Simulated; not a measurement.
# Sn3Bi: tests of the settings

This session on Sn3Bi sets out to sweep the k-point mesh shifted by half a step.

Program: an electronic-structure code. Level of theory: DFT PBEsol, scalar-relativistic, plane waves, PAW. These are calculated values, not measurements.

4 further runs of the same task are left out: 3 for a known fault of the program, 1 set aside as unsound or not needed. Runs told in other sessions of the task aren't counted.

**1. Starting point**

Symmetry: Fm-3m, No. 225, cubic system. Conventional cell: a = 7.698 Å, b = 7.698 Å, c = 7.698 Å, α = 90.00°, β = 90.00°, γ = 90.00°. Sn (site symmetry m-3m) is surrounded by 8 Sn at 3.33 Å. Sn (site symmetry -43m) is surrounded by 4 Sn at 3.33 Å and 4 Bi at 3.33 Å. Around Bi (site symmetry m-3m) lie 8 Sn at 3.33 Å.

Coordinates:

```
Sn Bi
1.0
     0.00000    3.84902    3.84902
     3.84902    0.00000    3.84902
     3.84902    3.84902    0.00000
Sn Bi
3 1
Cartesian
  0.0000 0.0000 0.0000
  1.9245 1.9245 1.9245
  5.7735 5.7735 5.7735
  3.8490 3.8490 3.8490
```

Source of the structure: the Materials Project (structure only). It is taken as it stands there.

**2. The base input**

The input, input.yaml:

```yaml
crystal:
  lattice:
    - [0.0, 3.849017, 3.849017]
    - [3.849017, 0.0, 3.849017]
    - [3.849017, 3.849017, 0.0]
  atoms:
    - { symbol: Sn, position: [0.0, 0.0, 0.0] }
    - { symbol: Sn, position: [0.25, 0.25, 0.25] }
    - { symbol: Sn, position: [0.75, 0.75, 0.75] }
    - { symbol: Bi, position: [0.5, 0.5, 0.5] }
basis:
  ecutwfc: 420
kpoints:
  mp_grid: { grid: [10, 10, 10] }
hamiltonian:
  xc: pbesol
scf:
  occupations: { method: gaussian, width: 0.1 }
output:
  forces: true
  stress: true
  eigenvalues: true
  populations: true
  write_density: true
  write_potential: true
  elf: true
  volumetric_format: npy
```

It was run beforehand and gave: -7522.7804 eV/atom at zero smearing, pressure -2.09 GPa, largest force 0.000 eV/Å, no gap on the mesh, in 6 SCF cycles and 13 s.

**3. K-point mesh shifted by half a step: 4×4×4**

input.yaml, as its differences from that of step 2:

```diff
@@ -13,3 +13,3 @@
 kpoints:
-  mp_grid: { grid: [10, 10, 10] }
+  mp_grid: { grid: [4, 4, 4], shift: [0.5, 0.5, 0.5] }
 hamiltonian:
@@ -22,6 +22 @@
   eigenvalues: true
-  populations: true
-  write_density: true
-  write_potential: true
-  elf: true
-  volumetric_format: npy
```

Run with:

```sh
$ dft run input.yaml --threads 1 --pin off --max-ram 2560MiB --backend cpu --events-out ev --progress --plain --runs-dir out
```

What it wrote (excerpt; [...] marks lines left out):

```text
Warning: crystal.symmetry: narrowed to the stabiliser of the k-point mesh — unitary ops 48 → 12; excluded 36 operations that carry a point of the 4×4×4 mesh (shift [0.5, 0.5, 0.5]) off the mesh (the run samples exactly the mesh kpoints.mp_grid names, as under crystal.symmetry.detect: [...]
Warning: RAYON_NUM_THREADS=1 ignored (pool sized by the plan → 1); use --threads N
[...]
Pseudopotentials: kind: paw
Pseudopotential: Sn, paw, valence charge 14, recommended cutoff 420 eV (normal), Sn.paw
Pseudopotential: Bi, paw, valence charge 15, recommended cutoff 420 eV (normal), Bi.paw
Functional definition: PBEsol
[...]
Crystal: 4 atoms, lattice volume = 114.046 Å³
Basis set: ecut = 420 eV, 2229 PW (Γ), exchange–correlation on 80×80×80 points (8 copies of the dense FFT grid, shifted against one another)
Bands: 35, of which v1, the nominal top of the filled ones, is band 29 counted from 1 (28 counted from 0)
Symmetry: 12 space group operations
k-points: 10 of 64
[...]
SCF iter   1: F=—  HF=-30091.156815 eV  |F-HF|=—  |Δ(HF+E_count)|=         —  Δρ=3.20e-3  dr2=1.35e-2  ethr=1.77e-3  ⟨swp⟩=9.8  Hψ=1789  notcnv=0
[...]
SCF iter   6: F=-30091.150924 eV  HF=-30091.150924 eV  |F-HF|=3.64e-9  |Δ(HF+E_count)|=   7.13e-8  Δρ=2.67e-6  dr2=7.82e-9  ethr=1.75e-10  ⟨swp⟩=9.5  Hψ=1483  notcnv=0
[...]
SCF converged after 6 iterations
Free energy (F): -30091.150924 eV
[...]
E sigma→0 (E₀):  -30091.146781 eV
Entropy (-TS):   -0.008287 eV (-2.072 meV/atom)
Fermi energy:    10.620968 eV
[...]
--- Forces (eV/Å), atoms counted from 1 ---
  atom   1  Sn    -0.00000000    -0.00000000    -0.00000000
  atom   2  Sn    -0.11478016    -0.11478016    -0.11478016
  atom   3  Sn     0.11478016     0.11478016     0.11478016
  atom   4  Bi     0.00000000     0.00000000     0.00000000
[...]
--- Stress (GPa, compression-positive) ---
       -2.307550       1.002925       1.002925
        1.002925      -2.307550       1.002925
        1.002925       1.002925      -2.307550
  P = ⅓ Tr σ = -2.3076 GPa (-23.076 kbar)
--- Band table (eV; the first three rows and the last of 10) ---
[...]
```

It took 2.6 s on 1 thread of Intel Xeon at 2.70GHz, shared host; peak memory 0.41 GiB.

This run gives -7522.7867 eV/atom at zero smearing, pressure -2.31 GPa, largest force 0.199 eV/Å and no gap on the mesh. The log warns that the mesh lowers the symmetry.

**4. K-point mesh shifted by half a step: 6×6×6**

input.yaml, as its differences from that of step 3:

```diff
@@ -13,3 +13,3 @@
 kpoints:
-  mp_grid: { grid: [4, 4, 4], shift: [0.5, 0.5, 0.5] }
+  mp_grid: { grid: [6, 6, 6], shift: [0.5, 0.5, 0.5] }
 hamiltonian:
```

Run with:

```sh
$ dft run input.yaml --threads 1 --pin off --max-ram 2560MiB --backend cpu --events-out ev --progress --plain --runs-dir out
```

What it wrote (excerpt; [...] marks lines left out):

```text
Warning: crystal.symmetry: narrowed to the stabiliser of the k-point mesh — unitary ops 48 → 12; excluded 36 operations that carry a point of the 6×6×6 mesh (shift [0.5, 0.5, 0.5]) off the mesh (the run samples exactly the mesh kpoints.mp_grid names, as under crystal.symmetry.detect: [...]
Warning: RAYON_NUM_THREADS=1 ignored (pool sized by the plan → 1); use --threads N
[...]
[... 4 set-up lines as earlier in the session ...]
[...]
Crystal: 4 atoms, lattice volume = 114.046 Å³
Basis set: ecut = 420 eV, 2229 PW (Γ), exchange–correlation on 80×80×80 points (8 copies of the dense FFT grid, shifted against one another)
Bands: 35, of which v1, the nominal top of the filled ones, is band 29 counted from 1 (28 counted from 0)
[... 1 set-up line as earlier in the session ...]
k-points: 28 of 216
[...]
SCF iter   1: F=—  HF=-30091.119434 eV  |F-HF|=—  |Δ(HF+E_count)|=         —  Δρ=2.64e-3  dr2=7.27e-3  ethr=1.77e-3  ⟨swp⟩=9.0  Hψ=4867  notcnv=0
[...]
SCF iter   6: F=-30091.116006 eV  HF=-30091.116006 eV  |F-HF|=2.19e-9  |Δ(HF+E_count)|=   3.14e-8  Δρ=1.79e-6  dr2=3.79e-9  ethr=1.75e-10  ⟨swp⟩=7.1  Hψ=4376  notcnv=0
[...]
SCF converged after 6 iterations
Free energy (F): -30091.116006 eV
[...]
E sigma→0 (E₀):  -30091.111557 eV
Entropy (-TS):   -0.008897 eV (-2.224 meV/atom)
Fermi energy:    10.695892 eV
[...]
--- Forces (eV/Å), atoms counted from 1 ---
  atom   1  Sn    -0.00000000     0.00000000     0.00000000
  atom   2  Sn     0.09389231     0.09389231     0.09389231
  atom   3  Sn    -0.09389231    -0.09389231    -0.09389231
  atom   4  Bi     0.00000000    -0.00000000     0.00000000
[...]
--- Stress (GPa, compression-positive) ---
       -2.209913       0.873168       0.873168
        0.873168      -2.209913       0.873168
        0.873168       0.873168      -2.209913
  P = ⅓ Tr σ = -2.2099 GPa (-22.099 kbar)
--- Band table (eV; the first three rows and the last of 28) ---
[...]
```

It took 5.7 s on 1 thread of Intel Xeon at 2.70GHz, shared host; peak memory 0.45 GiB.

This run gives -7522.7779 eV/atom at zero smearing, pressure -2.21 GPa, largest force 0.163 eV/Å and no gap on the mesh. The log warns that the mesh lowers the symmetry.

**5. K-point mesh shifted by half a step set to 8×8×8**

input.yaml, as its differences from that of step 4:

```diff
@@ -13,3 +13,3 @@
 kpoints:
-  mp_grid: { grid: [6, 6, 6], shift: [0.5, 0.5, 0.5] }
+  mp_grid: { grid: [8, 8, 8], shift: [0.5, 0.5, 0.5] }
 hamiltonian:
```

Run with:

```sh
$ dft run input.yaml --threads 1 --pin off --max-ram 2560MiB --backend cpu --events-out ev --progress --plain --runs-dir out
```

What it wrote (excerpt; [...] marks lines left out):

```text
Warning: crystal.symmetry: narrowed to the stabiliser of the k-point mesh — unitary ops 48 → 12; excluded 36 operations that carry a point of the 8×8×8 mesh (shift [0.5, 0.5, 0.5]) off the mesh (the run samples exactly the mesh kpoints.mp_grid names, as under crystal.symmetry.detect: [...]
Warning: RAYON_NUM_THREADS=1 ignored (pool sized by the plan → 1); use --threads N
[...]
[... 4 set-up lines as earlier in the session ...]
[...]
Crystal: 4 atoms, lattice volume = 114.046 Å³
Basis set: ecut = 420 eV, 2229 PW (Γ), exchange–correlation on 80×80×80 points (8 copies of the dense FFT grid, shifted against one another)
Bands: 35, of which v1, the nominal top of the filled ones, is band 29 counted from 1 (28 counted from 0)
[... 1 set-up line as earlier in the session ...]
k-points: 60 of 512
[...]
SCF iter   1: F=—  HF=-30091.112792 eV  |F-HF|=—  |Δ(HF+E_count)|=         —  Δρ=2.54e-3  dr2=7.01e-3  ethr=1.77e-3  ⟨swp⟩=9.1  Hψ=10546  notcnv=0
[...]
SCF iter   6: F=-30091.109167 eV  HF=-30091.109167 eV  |F-HF|=3.30e-8  |Δ(HF+E_count)|=   2.21e-7  Δρ=5.11e-6  dr2=6.09e-8  ethr=1.75e-10  ⟨swp⟩=8.0  Hψ=10350  notcnv=0
[...]
SCF converged after 6 iterations
Free energy (F): -30091.109167 eV
[...]
E sigma→0 (E₀):  -30091.101932 eV
Entropy (-TS):   -0.014469 eV (-3.617 meV/atom)
Fermi energy:    10.766132 eV
[...]
--- Forces (eV/Å), atoms counted from 1 ---
  atom   1  Sn    -0.00000000     0.00000000     0.00000000
  atom   2  Sn    -0.06933772    -0.06933772    -0.06933772
  atom   3  Sn     0.06933772     0.06933772     0.06933772
  atom   4  Bi     0.00000000    -0.00000000     0.00000000
[...]
--- Stress (GPa, compression-positive) ---
       -2.288130      -0.502320      -0.502320
       -0.502320      -2.288130      -0.502320
       -0.502320      -0.502320      -2.288130
  P = ⅓ Tr σ = -2.2881 GPa (-22.881 kbar)
--- Band table (eV; the first three rows and the last of 60) ---
[...]
```

Wall time 11 s (1 thread of Intel Xeon at 2.70GHz, shared host); peak memory 0.52 GiB.

This run gives -7522.7755 eV/atom at zero smearing, pressure -2.29 GPa, largest force 0.120 eV/Å and no gap on the mesh. The log warns that the mesh lowers the symmetry.

**6. Summary: the k-point mesh shifted by half a step**

Energies are per atom, extrapolated to zero smearing, and count from the base run (10×10×10 mesh through Γ, Gaussian smearing of 0.1 eV). Pressure is positive in compression.

```csv
shifted mesh,ΔE (meV/atom),pressure (GPa),largest change of a force component (eV/Å),irreducible points,SCF cycles,CPU time
4×4×4,-6.31,-2.31,0.115,10,6,2.6 s
6×6×6,2.50,-2.21,0.094,28,6,5.7 s
8×8×8,4.90,-2.29,0.069,60,6,11 s
```

The times were taken beside other jobs on the same host; read them as orders of magnitude.

**7. Results**

```
                                                 quantity                    value
largest energy shift, k-point mesh shifted by half a step  -6.31 meV/atom at 4×4×4
```

What this shows: The densest shifted mesh lands 4.90 meV/atom from the base run. The shift lowers the symmetry that the mesh keeps. Spin-orbit coupling is left out for Bi.
